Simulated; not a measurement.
# WN (doublet): one geometry, many settings

What do other methods and options give for WN (doublet) at this geometry, and how long do they take?

Computed with an electronic-structure code, Gaussian basis. Level: the settings change from run to run.

18 further runs of the same task are left out: 5 for a known fault of the program, 6 that didn't finish, 7 set aside as unsound or not needed.

**1. The geometry**

The geometry is a PBE0/def2-TZVP stationary point (not a proven minimum). No spin-orbit coupling is included. Elements past krypton take def2 core potentials.

2 atoms, charge 0, spin multiplicity 2.

Atoms are counted from 1 here; the program's logs count them from 0.

Bond lengths: W1–N2 1.646 Å.

Coordinates:

```
W     0.00000    0.00000    0.00000
N     0.00000    0.00000    1.64622
```

**2. CASSCF(3,3)/def2-SVP**

The input, in.yaml:

```yaml
crystal:
  periodic: [false, false, false]
  atoms:
    - {symbol: W, position_ang: [0.000000, 0.000000, 0.000000]}
    - {symbol: N, position_ang: [0.000000, 0.000000, 1.646222]}
basis:
  gaussian: {orbitals: def2-SVP}
magnetization: {spin_polarized: false, initial_magnetization: 1}
correlation: {active_space: {window: {electrons: 3, orbitals: 3}}}
```

On the command line:

```
$ dft run in.yaml --threads 1 --pin off --events-out ev --progress --plain --max-ram 2393MiB
```

What it wrote:

```text
Functional definition: HF
  name "HF"
  cite "Fock, Z. Phys. 61, 126 (1930) doi:10.1007/BF01340294"
  parent pbe
  exchange = exact_x
  correlation = 0
459 factors; integrals over basis functions are off by at most 1.0e-3 eV
mean field evaluation 1: about -3274.9825 eV, gradient 5.9e1 eV
mean field evaluation 2: about -3274.9912 eV, gradient 5.9e1 eV
mean field evaluation 4: about -3282.5556 eV, gradient 1.5e1 eV
mean field evaluation 8: about -3283.0956 eV, gradient 1.4e-1 eV
mean field evaluation 16: about -3281.7202 eV, gradient 3.0e0 eV
mean field evaluation 32: about -3280.4776 eV, gradient 3.9e-3 eV
mean field evaluation 64: about -3280.5342 eV, gradient 1.3e0 eV
mean field evaluation 96: about -3277.1154 eV, gradient 4.4e0 eV
mean field evaluation 128: about -3283.0918 eV, gradient 8.8e-1 eV
mean field -3283.09588273 eV, -120.6515483280 hartree, gradient 3.7e-6 eV, S^2 0.750000; 13 other end points of the search recorded, 0 dependent functions left out
reference -3283.09588273 eV, -120.6515483280 hartree; 11, 10 occupied and 35, 36 virtual orbitals, 459 factors
state -3284.01349026 eV, -120.6852697828 hartree
Total energy: -3284.01349026 eV, -120.6852697828 hartree
```

Wall time 2.8 s (1 thread of Intel Xeon 6975P-C, shared host).

From the report: 9 determinants; active occupations 1.90, 1.00, 0.10.

**3. CISD/def2-SVP**

in.yaml: that of step 2 with these lines changed.

```diff
@@ -8,2 +8,3 @@
 magnetization: {spin_polarized: false, initial_magnetization: 1}
-correlation: {active_space: {window: {electrons: 3, orbitals: 3}}}
+correlation: {active_space: {ras: {orbitals: [9, 1, 35], electrons: 19, max_holes: 2, max_particles: 2}, fixed_orbitals: true}}
+scf: {lower_state_search: full}
```

The command is unchanged.

What it wrote (excerpt; [...] marks lines left out):

```text
Functional definition: HF
  name "HF"
  cite "Fock, Z. Phys. 61, 126 (1930) doi:10.1007/BF01340294"
  parent pbe
[...]
459 factors; integrals over basis functions are off by at most 1.0e-3 eV
[...]
mean field -3283.09588273 eV, -120.6515483280 hartree, gradient 3.7e-6 eV, S^2 0.750000; 21 other end points of the search recorded, 0 dependent functions left out
reference -3283.09588273 eV, -120.6515483280 hartree; 11, 10 occupied and 35, 36 virtual orbitals, 459 factors
state -3294.07173378 eV, -121.0549034143 hartree
Total energy: -3294.07173378 eV, -121.0549034143 hartree
```

Run time: 12 s. Hardware: 1 thread of Intel Xeon 6975P-C, shared host.

From the report: 67,533 determinants.

**4. CISD/def2-SVP**

The input, in.yaml:

```yaml
crystal:
  periodic: [false, false, false]
  atoms:
    - {symbol: W, position_ang: [0.000000, 0.000000, 0.000000]}
    - {symbol: N, position_ang: [0.000000, 0.000000, 1.646222]}
basis:
  gaussian: {orbitals: def2-SVP}
magnetization: {spin_polarized: false, initial_magnetization: 1}
correlation: {active_space: {ras: {orbitals: [10, 1, 35], electrons: 21, max_holes: 2, max_particles: 2}, fixed_orbitals: true}}
scf: {lower_state_search: off}
```

The command is unchanged.

What it wrote:

```text
Functional definition: HF
  name "HF"
  cite "Fock, Z. Phys. 61, 126 (1930) doi:10.1007/BF01340294"
  parent pbe
  exchange = exact_x
  correlation = 0
these checks for a lower state are left out or cut short: stability, starts, cluster_reference, orbital_swaps, neighbouring_geometries, increment
459 factors; integrals over basis functions are off by at most 1.0e-3 eV
mean field evaluation 1: about -3274.9825 eV, gradient 5.9e1 eV
mean field evaluation 2: about -3274.9912 eV, gradient 5.9e1 eV
mean field evaluation 4: about -3282.5556 eV, gradient 1.5e1 eV
mean field evaluation 8: about -3283.0956 eV, gradient 1.4e-1 eV
mean field -3283.09588273 eV, -120.6515483280 hartree, gradient 3.7e-6 eV, S^2 0.750000; 0 other end points of the search recorded, 0 dependent functions left out
reference -3283.09588273 eV, -120.6515483280 hartree; 11, 10 occupied and 35, 36 virtual orbitals, 459 factors
state -3294.12109377 eV, -121.0567173607 hartree
Total energy: -3294.12109377 eV, -121.0567173607 hartree
Checks for a lower state left out: stability, starts, cluster_reference, orbital_swaps, neighbouring_geometries, increment
```

Wall time 13 s (1 thread of Intel Xeon 6975P-C, shared host).

From the report: 83,942 determinants.

**5. All runs side by side**

```
               level  correlated  functions  energy (eV)   time
CASSCF(3,3)/def2-SVP                     46   -3284.0135  2.8 s
       CISD/def2-SVP     valence         46   -3294.0717   12 s
       CISD/def2-SVP         all         46   -3294.1211   13 s
```

**6. Summary of results**

```
quantity                        value
    runs                            3
quickest  CASSCF(3,3)/def2-SVP, 2.8 s
 slowest          CISD/def2-SVP, 13 s
```

What this shows: Total energies in different bases, with other cores or another treatment of relativity can't be set against each other. CISD/def2-SVP took 4 times as long as CASSCF(3,3)/def2-SVP; the jobs differ in more than the method.
